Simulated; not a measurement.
**Al3Ni2Pt: a trial structure relaxed**

Where does this trial cell of Al3Ni2Pt go when cell and atoms are let free?

Method: DFT PBE, scalar-relativistic, plane waves, PAW.

## (1) Starting point

Symmetry: P-3m1, No. 164, trigonal system. The conventional cell has a = 4.278 Å, b = 4.278 Å, c = 5.240 Å, α = 90.00°, β = 90.00°, γ = 120.00°. Around Al (site symmetry 3m) lie 5 Ni at 2.62 Å and 3 Pt at 2.62 Å. Al (site symmetry -3m) is surrounded by 6 Ni at 2.62 Å and 2 Pt at 2.62 Å. Around Ni (site symmetry 3m) lie 8 Al at 2.62 Å. Pt (site symmetry -3m) is surrounded by 8 Al at 2.62 Å.

As a file:

```cif
data_structure
_symmetry_space_group_name_H-M 'P 1'
_symmetry_Int_Tables_number 1
_cell_length_a 4.2783
_cell_length_b 4.2783
_cell_length_c 5.2398
_cell_angle_alpha 90.000
_cell_angle_beta 90.000
_cell_angle_gamma 120.000
_cell_volume 83.06
loop_
_atom_site_label
_atom_site_type_symbol
_atom_site_fract_x
_atom_site_fract_y
_atom_site_fract_z
_atom_site_occupancy
Al1 Al 0.33333 0.66667 0.16667 1
Al2 Al 0.66667 0.33333 0.83333 1
Al3 Al 0.00000 0.00000 0.50000 1
Ni1 Ni 0.33333 0.66667 0.66667 1
Ni2 Ni 0.66667 0.33333 0.33333 1
Pt1 Pt 0.00000 0.00000 0.00000 1
```

The start is an ordering of an alloy on its end members' structure types: elements ordered on the sites of the AlNi type, Ni/Pt on Ni (P-3m1, No. 164).

## (2) A first look at the guess

File input.yaml:

```yaml
crystal:
  lattice:
    - [4.27827726, 0.0, 0.0]
    - [-2.13913863, 3.70509679, 0.0]
    - [0.0, 0.0, 5.23979813]
  atoms:
    - { symbol: Al, position: [0.33333333, 0.66666667, 0.16666667] }
    - { symbol: Al, position: [0.66666667, 0.33333333, 0.83333333] }
    - { symbol: Al, position: [0.0, 0.0, 0.5] }
    - { symbol: Ni, position: [0.33333333, 0.66666667, 0.66666667], spin: 2.0 }
    - { symbol: Ni, position: [0.66666667, 0.33333333, 0.33333333], spin: 2.0 }
    - { symbol: Pt, position: [0.0, 0.0, 0.0] }
basis:
  ecutwfc: 420
kpoints:
  mp_grid: { grid: [6, 6, 4] }
hamiltonian:
  xc: pbe
scf:
  occupations: { method: gaussian, width: 0.1 }
  lower_state_search: "off"
output:
  forces: true
  stress: true
  eigenvalues: true
  populations: true
magnetization:
  spin_polarized: true
```

Run with:

```console
> dft run input.yaml --threads 1 --pin off --max-ram 2560MiB --backend cpu --events-out ev --progress --plain --runs-dir out
```

Output, cut to the lines that bear on the results:

```text
[...]
SCF converged after 17 iterations
Magnetization: 0.0000 μB (31.5000 up, 31.5000 down)
Absolute magnetization: 0.0000 μB (∫|ρ↑−ρ↓|, with the PAW one-centre terms)
Spin contamination: 0.0000 ħ² per cell (⟨S²⟩ above its minimum at these occupations)
Per-site moments (μB) at R_I (Å): [(1.764937306217618e-8, 1.080708359775119), (1.764937326125674e-8, 1.080708359775119), (-2.6155905290441432e-8, 1.0807083643125), (1.7837476571483781e-7, 1.080708359775119), (1.7837476552754594e-7, 1.080708359775119), (1.470858192837581e-8, 1.0807083643125)]
Free energy (F): -25819.281059 eV
[...]
E sigma→0 (E₀):  -25819.274881 eV
Entropy (-TS):   -0.012356 eV (-2.059 meV/atom)
Fermi energy:    13.868326 eV
[...]
--- Forces (eV/Å), atoms counted from 1 ---
  atom   1  Al     0.00000000     0.00000000     0.56218706
  atom   2  Al    -0.00000000    -0.00000000    -0.56218706
  atom   3  Al     0.00000000     0.00000000     0.00000000
  atom   4  Ni    -0.00000000    -0.00000000    -0.23181290
  atom   5  Ni     0.00000000     0.00000000     0.23181290
  atom   6  Pt    -0.00000000    -0.00000000     0.00000000
[...]
--- Stress (GPa, compression-positive) ---
       -7.955434       0.000000      -0.000000
       -0.000000      -7.955434      -0.000000
       -0.000000      -0.000000      -7.911271
  P = ⅓ Tr σ = -7.9407 GPa (-79.407 kbar)
--- Band table (eV; the first three rows and the last of 48) ---
[...]
--- Löwdin populations: 6 sites ---
  site symbol       q [e]    m [muB]
     0     Al      3.2511     0.0000
     1     Al      3.2511     0.0000
     2     Al      3.2632     0.0000
     3     Ni     17.5021     0.0000
     4     Ni     17.5021     0.0000
     5     Pt     17.7312     0.0000
  spilling = 0.007921 (of n_electrons = 63.000000)
```

Run time: 17 s. Hardware: 1 thread of Intel Xeon at 2.70GHz, shared host; peak memory 0.46 GiB.

Per atom:

| atom | Löwdin electrons |
| --- | --- |
| Al1 | 3.25 |
| Al2 | 3.25 |
| Al3 | 3.26 |
| Ni4 | 17.50 |
| Ni5 | 17.50 |
| Pt6 | 17.73 |

The Löwdin counts miss 0.50 of the 63 electrons, which the atomic orbitals do not span, so they are no charges.

From the probe: pressure -7.9 GPa, largest force 0.56 eV/Å, gap on this mesh none (metal). A cheap, loose relaxation comes first.

## (3) A loose first relaxation

input.yaml, as its differences from that of step 2:

```diff
@@ -28 +28,6 @@
   spin_polarized: true
+relax:
+  adjacent_minimum: "off"
+  f_tol: 0.04
+  max_steps: 70
+  cell: { stress_tol: 0.4 }
```

Run with:

```console
> dft run input.yaml --threads 1 --pin off --max-ram 2560MiB --backend cpu --events-out ev --progress --plain --runs-dir out
```

Output:

```text
Warning: RAYON_NUM_THREADS=1 ignored (pool sized by the plan → 1); use --threads N
Engine: dft, x86_64-unknown-linux-gnu
Pseudopotentials: kind: paw
Pseudopotential: Al, paw, valence charge 3, recommended cutoff 420 eV (normal), Al.paw
Pseudopotential: Ni, paw, valence charge 18, recommended cutoff 420 eV (normal), Ni.paw
Pseudopotential: Pt, paw, valence charge 18, recommended cutoff 420 eV (normal), Pt.paw
Functional definition: PBE
  parameter kappa = 0.804
  parameter beta = 0.06672455060314922
  exchange = pbe_x(kappa = kappa, mu = beta*pi^2/3)
  correlation = pbe_c(beta = beta)
Crystal: 6 atoms, lattice volume = 83.058 Å³
Basis set: ecut = 420 eV, 1607 PW (Γ), exchange–correlation on 60×60×72 points (8 copies of the dense FFT grid, shifted against one another)
Bands: 41, of which v1, the nominal top of the filled ones, is band 32 counted from 1 (31 counted from 0)
Symmetry: 12 space group operations
Space group: P-3m1 (ITA 164), of the structure as read, at distance tolerance 4.4e-5 Å
Magnetic group: BNS 164.85 (UNI 1315), of the structure as read, at distance tolerance 4.4e-5 Å
k-points: 24 of 144
Non-local potential: Al, projectors of the file, l = 0: 2, l = 1: 2, l = 2: 1
Non-local potential: Ni, projectors of the file, l = 0: 3, l = 1: 2, l = 2: 3, l = 3: 1
Non-local potential: Pt, projectors of the file, l = 0: 3, l = 1: 2, l = 2: 2, l = 3: 1
PAW form: soft (Blöchl's): semilocal exchange-correlation on the pseudo side does not see the compensation charge
PAW one-centre angular grid: Al, 110 points (default); XC on 64 Gauss nodes
PAW one-centre angular grid: Ni, 590 points (default); XC on 64 Gauss nodes
PAW one-centre angular grid: Pt, 590 points (default); XC on 64 Gauss nodes
Initial density: superposition of atomic densities (chi_scale 0.1, normalization cell, long waves kept (reshape's long-wave potential 0.03 eV rms))
Starting moments: Σ|m| = 4 μB on 2 of 6 sites
Initial wavefunctions: pseudopotential atomic-orbital guess
Functional: x = pbe(κ = 0.804, μ = 0.2195149727645171), c = pbe(β = 0.06672455060314922)
SCF iter   1: F=—  HF=-25832.923065 eV  |F-HF|=—  |Δ(HF+E_count)|=         —  Δρ=2.82e-1 (↑8.99e-2 ↓2.82e-1)  dr2=1.21e2  dr2_m=1.32e1  M=0.442 μB ∫|m|=0.478 μB  β_m=0.30  ethr=3.10e-3  ⟨swp⟩=7.8  Hψ=8126  notcnv=0
preconditioner: auto → Kerker (q_TF=auto, 2.605 Å⁻¹)  [metal: Δε(μ)=0.004 eV  Ē_g=9.023 eV  σ=0.100 eV  W_gap=0.02  n_scr=22 (ndim 8)  ℏωp=25.4 eV  f_vac=0.000  D(μ)=3.37/eV (n_scr^D=22)]
spin=Collinear: Kerker preconditioning applied to the charge; magnetization (m = ρ↑ − ρ↓) channel mixes plain (no charge-response kernel on spin).
SCF iter   2: F=—  HF=-25820.080783 eV  |F-HF|=—  |Δ(HF+E_count)|=    1.28e1  Δρ=1.31e-1 (↑1.31e-1 ↓6.75e-2)  dr2=5.04e0  dr2_m=6.84e0  M=0.997 μB ∫|m|=1.512 μB  β_m=0.30  ethr=3.10e-3  ⟨swp⟩=4.0  Hψ=5154  notcnv=0  defer=136
SCF iter   3: F=—  HF=-25818.984613 eV  |F-HF|=—  |Δ(HF+E_count)|=    1.10e0  Δρ=1.35e-1 (↑8.69e-2 ↓1.35e-1)  dr2=5.46e0  dr2_m=9.16e0  M=0.610 μB ∫|m|=1.150 μB  β_m=0.30  ethr=3.10e-3  ⟨swp⟩=2.1  Hψ=4037  notcnv=0  defer=140
SCF iter   4: F=—  HF=-25818.363218 eV  |F-HF|=—  |Δ(HF+E_count)|=   6.21e-1  Δρ=1.05e-1 (↑1.05e-1 ↓9.17e-2)  dr2=8.49e-1  dr2_m=7.22e0  M=0.953 μB ∫|m|=1.498 μB  β_m=0.30  ethr=3.10e-3  ⟨swp⟩=2.2  Hψ=2623  notcnv=0  defer=140
SCF iter   5: F=—  HF=-25818.647754 eV  |F-HF|=—  |Δ(HF+E_count)|=   2.85e-1  Δρ=7.73e-2 (↑7.08e-2 ↓7.73e-2)  dr2=1.60e-1  dr2_m=4.15e0  M=0.833 μB ∫|m|=1.340 μB  β_m=0.30  ethr=1.35e-3  ⟨swp⟩=3.1  Hψ=4001  notcnv=0  defer=139
SCF iter   6: F=—  HF=-25818.828635 eV  |F-HF|=—  |Δ(HF+E_count)|=   1.81e-1  Δρ=6.41e-2 (↑6.41e-2 ↓4.59e-2)  dr2=2.48e-1  dr2_m=2.30e0  M=0.818 μB ∫|m|=1.249 μB  β_m=0.30  ethr=2.55e-4  ⟨swp⟩=2.1  Hψ=3536  notcnv=0  defer=135
Mixer restart at iter 6: flushing history
spin-set hold released at iteration 6 (the charge has settled, or the pull on large starting moments outlasts its swing): the magnetisation degrees of freedom join the quasi-Newton model from the next iteration; the mixer history was flushed
SCF iter   7: F=—  HF=-25818.966629 eV  |F-HF|=—  |Δ(HF+E_count)|=   1.38e-1  Δρ=5.51e-2 (↑4.38e-2 ↓5.51e-2)  dr2=7.84e-2  dr2_m=1.86e0  M=0.558 μB ∫|m|=0.969 μB  β_m=0.65  ethr=2.55e-4  ⟨swp⟩=2.0  Hψ=2499  notcnv=0  defer=135
SCF iter   8: F=—  HF=-25819.311012 eV  |F-HF|=—  |Δ(HF+E_count)|=   3.44e-1  Δρ=4.81e-2 (↑4.81e-2 ↓4.31e-3)  dr2=1.41e0  dr2_m=4.19e-1  M=0.432 μB ∫|m|=0.732 μB  β_m=0.80  ethr=1.25e-4  ⟨swp⟩=2.5  Hψ=4032  notcnv=0  defer=135
SCF iter   9: F=—  HF=-25819.309014 eV  |F-HF|=—  |Δ(HF+E_count)|=   2.00e-3  Δρ=1.35e-2 (↑1.35e-2 ↓8.93e-3)  dr2=2.96e-1  dr2_m=6.26e-3  M=-0.034 μB ∫|m|=0.043 μB  β_m=0.72  ethr=1.25e-4  ⟨swp⟩=2.4  Hψ=4095  notcnv=0  defer=135
SCF iter  10: F=—  HF=-25819.280934 eV  |F-HF|=—  |Δ(HF+E_count)|=   2.81e-2  Δρ=3.33e-3 (↑7.02e-4 ↓3.33e-3)  dr2=9.73e-3  dr2_m=1.74e-3  M=0.021 μB ∫|m|=0.061 μB  β_m=0.83  ethr=1.25e-4  ⟨swp⟩=2.0  Hψ=2793  notcnv=0  defer=133
SCF iter  11: F=—  HF=-25819.281026 eV  |F-HF|=—  |Δ(HF+E_count)|=   9.21e-5  Δρ=7.62e-4 (↑7.62e-4 ↓2.42e-4)  dr2=5.50e-4  dr2_m=6.66e-5  M=0.006 μB ∫|m|=0.013 μB  β_m=0.91  ethr=1.54e-5  ⟨swp⟩=1.6  Hψ=2107  notcnv=0  defer=133
SCF iter  12: F=—  HF=-25819.281050 eV  |F-HF|=—  |Δ(HF+E_count)|=   2.46e-5  Δρ=3.68e-4 (↑1.74e-4 ↓3.68e-4)  dr2=1.76e-4  dr2_m=8.73e-6  M=-0.002 μB ∫|m|=0.002 μB  β_m=0.88  ethr=8.73e-7  ⟨swp⟩=1.5  Hψ=1958  notcnv=0  defer=133
SCF iter  13: F=—  HF=-25819.281034 eV  |F-HF|=—  |Δ(HF+E_count)|=   1.59e-5  Δρ=6.20e-5 (↑5.77e-5 ↓6.20e-5)  dr2=4.19e-7  dr2_m=2.64e-6  M=-0.001 μB ∫|m|=0.001 μB  β_m=0.90  ethr=2.79e-7  ⟨swp⟩=2.0  Hψ=2047  notcnv=0  defer=133
SCF iter  14: F=—  HF=-25819.281059 eV  |F-HF|=—  |Δ(HF+E_count)|=   2.46e-5  Δρ=1.54e-5 (↑1.54e-5 ↓1.26e-5)  dr2=7.88e-8  dr2_m=1.37e-7  M=-0.000 μB ∫|m|=0.000 μB  β_m=0.94  ethr=1.59e-10  ⟨swp⟩=10.9  Hψ=9789  notcnv=0
iter 15 did not close the SCF: its close was put off for a magnetic moment that had not settled (scf_convergence_deferred on its scf_iter line)
SCF iter  15: F=-25819.281059 eV  HF=-25819.281059 eV  |F-HF|=3.75e-9  |Δ(HF+E_count)|=   4.18e-8  Δρ=3.70e-6 (↑3.62e-6 ↓3.70e-6)  dr2=6.76e-9  dr2_m=9.38e-9  M=0.000 μB ∫|m|=0.000 μB  β_m=0.97  ethr=1.25e-10  ⟨swp⟩=3.1  Hψ=5199  notcnv=0
iter 16 did not close the SCF: its close was put off for a magnetic moment that had not settled (scf_convergence_deferred on its scf_iter line)
SCF iter  16: F=-25819.281059 eV  HF=-25819.281059 eV  |F-HF|=1.06e-9  |Δ(HF+E_count)|=  9.06e-10  Δρ=9.31e-7 (↑2.36e-7 ↓9.31e-7)  dr2=1.14e-9  dr2_m=1.37e-10  M=0.000 μB ∫|m|=0.000 μB  β_m=0.99  ethr=1.07e-11  ⟨swp⟩=1.8  Hψ=5015  notcnv=0
SCF iter  17: F=-25819.281059 eV  HF=-25819.281059 eV  |F-HF|=2.91e-11  |Δ(HF+E_count)|=  1.46e-10  Δρ=1.03e-7 (↑9.24e-8 ↓1.03e-7)  dr2=3.07e-11  dr2_m=4.69e-13  M=0.000 μB ∫|m|=0.000 μB  ethr=1.81e-12  ⟨swp⟩=1.0  Hψ=4203  notcnv=0
WARN: the starting moments were not kept: the SCF closed with an absolute magnetisation of 9.9e-7 μB, where they sum to 4 μB in size (2 sites). That is at most 0.1 of that sum. Measured as dr2_m measures the in/out step, that magnetisation stands 6.5e-14 eV from none, at or under the dr2_threshold of 1.0e-7 eV: it is no larger than a step whose dr2_m would equal this threshold. The system may hold no moment; this SCF shows only that its start led to no more than that. To try another start: raise the starting moments (crystal.atoms[].spin, magnetization.per_species, magnetization.initial_magnetization, or on a non-collinear deck that types none of these the spinor_matrix: blocks that start its atoms; where the total moment is fixed, keep their sum and leave initial_magnetization as it is; typed ones take the place of any that the run laid by itself, positive ones on a crystal's lanthanoids without a Hubbard term where scf.initial_density.shell_occupations: [] is typed) or, if the notice of its spin-set hold's release reads "site moments contracting" or "site moments show no strong build", lengthen the hold (scf.mixing.spin_hold: { on: { confirm: 4 } }). Each may lead to a state that holds a moment. A second SCF, from the converged charge density, with the starting moments and any scf.initial_density.shell_occupations laid on it anew, would have followed, and was not run: the deck does not ask for one (magnetization.retry_lost_moments is false, the default). To let it run, set magnetization.retry_lost_moments: true and run the deck again, where that key's refused combinations let it; where memory then withholds it, that run's warning says so.
SCF 1 converged in 17 iterations: F = -25819.281059 eV  dr2 = 3.07e-11
relax step   1: F+E_penalty+E_count = -25819.28105895 eV  Δ(F+E_penalty+E_count) = +0.000e0 eV  max|allowed force component| = 5.622e-1 eV/Å  Δτ_max = 0.0000 Å  P = -7.941 GPa  Ω = 83.058 Å³  (17 SCF iters, dr2 threshold 1.00e-7 eV, accepted)
[... 23 lines left out ...]
relax step   2: F+E_penalty+E_count = -25819.44630174 eV  Δ(F+E_penalty+E_count) = -1.652e-1 eV  max|allowed force component| = 3.685e-1 eV/Å  Δτ_max = 0.0471 Å  P = +0.123 GPa  Ω = 78.459 Å³  energy of the carried Pulay correction = +1.734e-3 eV  (11 SCF iters, dr2 threshold 6.00e-7 eV, accepted)
[... 15 lines left out ...]
relax step   3: F+E_penalty+E_count = -25819.46562578 eV  Δ(F+E_penalty+E_count) = -1.932e-2 eV  max|allowed force component| = 7.045e-2 eV/Å  Δτ_max = 0.0414 Å  P = +0.557 GPa  Ω = 78.171 Å³  energy of the carried Pulay correction = +1.846e-3 eV  (8 SCF iters, dr2 threshold 6.00e-7 eV, accepted)
[... 14 lines left out ...]
relax step   4: F+E_penalty+E_count = -25819.46706341 eV  Δ(F+E_penalty+E_count) = -1.438e-3 eV  max|allowed force component| = 1.279e-2 eV/Å  Δτ_max = 0.0110 Å  P = -0.014 GPa  Ω = 78.419 Å³  energy of the carried Pulay correction = +1.750e-3 eV  (7 SCF iters, dr2 threshold 6.00e-7 eV, accepted)
[... 12 lines left out ...]
relax step   5: F+E_penalty+E_count = -25819.46539750 eV  Δ(F+E_penalty+E_count) = +1.666e-3 eV  max|allowed force component| = 1.286e-2 eV/Å  Δτ_max = 0.0000 Å  P = -0.016 GPa  Ω = 78.419 Å³  stress off target by 3.76e-2 GPa  SCF on the basis re-selected at this cell (its energy is not comparable with the rows above)  (6 SCF iters)
basis re-selected at this cell: Δ(F+E_penalty+E_count) = +1.666e-3 eV, ΔP = -0.002 GPa vs the last step (what re-selecting the basis moved, of the pressure what is left beyond the Pulay correction that the steps carried, after the strain that the cell walked since its last selection, with what the two solves' SCF thresholds leave and, on support functions, any second-order correction that the steps lacked; it is no measure of the basis error at this ecutwfc). This SCF's stress stands 3.76e-2 GPa from its target on what of the cell is left free (relax.cell.stress_tol is 4.00e-1 GPa) and its largest allowed force component is 1.29e-2 eV/Å (relax.f_tol is 4.00e-2 eV/Å): within both
SCF converged after 6 iterations
Magnetization: 0.0000 μB (31.5000 up, 31.5000 down)
Absolute magnetization: 0.0000 μB (∫|ρ↑−ρ↓|, with the PAW one-centre terms)
Spin contamination: 0.0000 ħ² per cell (⟨S²⟩ above its minimum at these occupations)
Per-site moments (μB) at R_I (Å): [(-2.223916997295953e-9, 1.0247365577652987), (-2.2239171655939008e-9, 1.0247365577652998), (-3.4308434867242653e-9, 1.057525974276403), (6.3963796227524e-8, 1.0247365577652987), (6.396379619791275e-8, 1.0247365577652998), (-1.698692075950804e-8, 1.0667592804307537)]
Free energy (F): -25819.465398 eV
Harris-Foulkes:  -25819.465398 eV  (|F-HF|=3.15e-9)
Internal energy: -25819.455886 eV  (E = F + TS)
E sigma→0 (E₀):  -25819.460642 eV
Entropy (-TS):   -0.009511 eV (-1.585 meV/atom)
Fermi energy:    14.878043 eV
--- Per-component energies (eV) ---
  E_band       = -894.910928
  E_kinetic    = 1285.669348
  E_local      = -11148.914032  (includes V_loc(G=0)·N_el)
  E_nonlocal   = 1506.961882
  E_hartree    = 4722.334146
  E_xc         = -555.271986
  E_vxc        = -614.696015  (∫ρ·V_xc dr)
  E_paw        = -14125.203324  (= ΣΔE_a)
  E_vpaw       = -1368.595790  (= ΣTr[D̂ρ^β])
  E_aug_tail   = 0.001307  (compensation charges beyond the density's cutoff)
  E_ewald      = -7505.033227
  E_smearing   = -0.009511  (= −TS)
  E_closure    = 0.000000  (closes the sum)
  Σ components = -25819.465398   (vs F -25819.465398, Δ=0.00e0)
--- Forces (eV/Å), atoms counted from 1 ---
  atom   1  Al    -0.00000000     0.00000000     0.00151123
  atom   2  Al     0.00000000     0.00000000    -0.00151123
  atom   3  Al     0.00000000    -0.00000000     0.00000000
  atom   4  Ni    -0.00000000     0.00000000     0.01286019
  atom   5  Ni     0.00000000    -0.00000000    -0.01286019
  atom   6  Pt     0.00000000     0.00000000     0.00000000
  max |Σ_I F_I| component: 1.16e-17 eV/Å
--- Stress (GPa, compression-positive) ---
       -0.037608      -0.000000      -0.000000
        0.000000      -0.037608       0.000000
       -0.000000       0.000000       0.028098
  P = ⅓ Tr σ = -0.0157 GPa (-0.157 kbar)
--- Band table (eV; the first three rows and the last of 48) ---
  k-point 0 ↑: bands = ["-88.2453", "-88.2440", "-84.2317", "-48.6720", "-48.6720", "-48.6654", "-48.6654", "-48.6532", "-48.6464", "-38.4941", "-38.4707", "-38.4707", "3.6348", "7.9462", "8.9647", "9.5564", "9.5564", "10.3508", "10.3508", "11.4876", "11.4876", "11.9265", "12.7256", "12.7256", "13.0977", "13.2330", "13.2330", "13.3239", "13.3239", "13.3615", "16.7393", "16.7393", "17.3224", "17.3224", "17.8096", "18.9022", "19.6266", "19.6266", "19.7548", "21.7950", "21.8817"]
[... 3 lines left out ...]
--- Relaxed structure (4 steps of the walk, 4 accepted, 1 SCFs on fresh bases) ---
  F+E_penalty+E_count = -25819.46539750 eV   max|allowed force component| = 1.286e-2 eV/Å   (the final SCF, on the basis selected at the relaxed cell)
  cell:  # Å, volume = 78.4191 Å³
    - [4.18416944518565, -5.539575459974204e-33, -1.1052569738143496e-17]
    - [-2.092084722592825, 3.623597033269413, 5.5262848690717526e-18]
    - [-1.3536578098744104e-17, 5.4787302990438136e-33, 5.172166208149109]
  atoms:
    - { symbol: Al, position: [0.33333333333333337, 0.6666666666666667, 0.185655605660273] }
    - { symbol: Al, position: [0.6666666666666667, 0.33333333333333337, 0.8143443943397274] }
    - { symbol: Al, position: [-3.851859888774472e-34, 9.457573541421912e-35, 0.5] }
    - { symbol: Ni, position: [0.33333333333333337, 0.6666666666666667, 0.6659591645622933] }
    - { symbol: Ni, position: [0.6666666666666667, 0.33333333333333337, 0.33404083543770674] }
    - { symbol: Pt, position: [6.7238293228558424e-34, 9.024402234181206e-35, 4.1383356594522235e-20] }
--- Löwdin populations: 6 sites ---
  site symbol       q [e]    m [muB]
     0     Al      3.2478    -0.0000
     1     Al      3.2478    -0.0000
     2     Al      3.2466    -0.0000
     3     Ni     17.5089     0.0000
     4     Ni     17.5089     0.0000
     5     Pt     17.7303    -0.0000
  spilling = 0.008091 (of n_electrons = 63.000000)
```

It took 57 s on 1 thread of Intel Xeon at 2.70GHz, shared host; peak memory 0.49 GiB.

Relaxation path:

```
step  energy from step 1 (eV/cell)  largest force component (eV/Å)  pressure (GPa)  volume (Å³)
   1                        0.0000                          0.5622           -7.94        83.06
   2                       -0.1652                          0.3685            0.12        78.46
   3                       -0.1846                          0.0705            0.56        78.17
   4                       -0.1860                          0.0128           -0.01        78.42
   5                       -0.1843                          0.0129           -0.02        78.42
```

Step 1 is the start. Step 5 repeats the geometry before it on a plane-wave basis chosen anew for that cell, so its energy need not be comparable with the rows above.

|  | before | after | change |
| --- | --- | --- | --- |
| a (Å) | 4.278 | 4.184 | -2.2 % |
| b (Å) | 4.278 | 4.184 | -2.2 % |
| c (Å) | 5.240 | 5.172 | -1.3 % |
| volume (Å³/atom) | 13.84 | 13.07 | -5.6 % |
| shortest distance (Å) | 2.620 | 2.484 | -5.2 % |
| space group (0.01 Å) | P-3m1 | P-3m1 | same |

Forces and stress were held to the start's 12 operations: a distortion of lower symmetry was not tested.

By site:

| atom | Löwdin electrons |
| --- | --- |
| Al1 | 3.25 |
| Al2 | 3.25 |
| Al3 | 3.25 |
| Ni4 | 17.51 |
| Ni5 | 17.51 |
| Pt6 | 17.73 |

The Löwdin counts miss 0.51 of the 63 electrons, which the atomic orbitals do not span, so they are no charges.

(Part 1 of 2 ends here.)
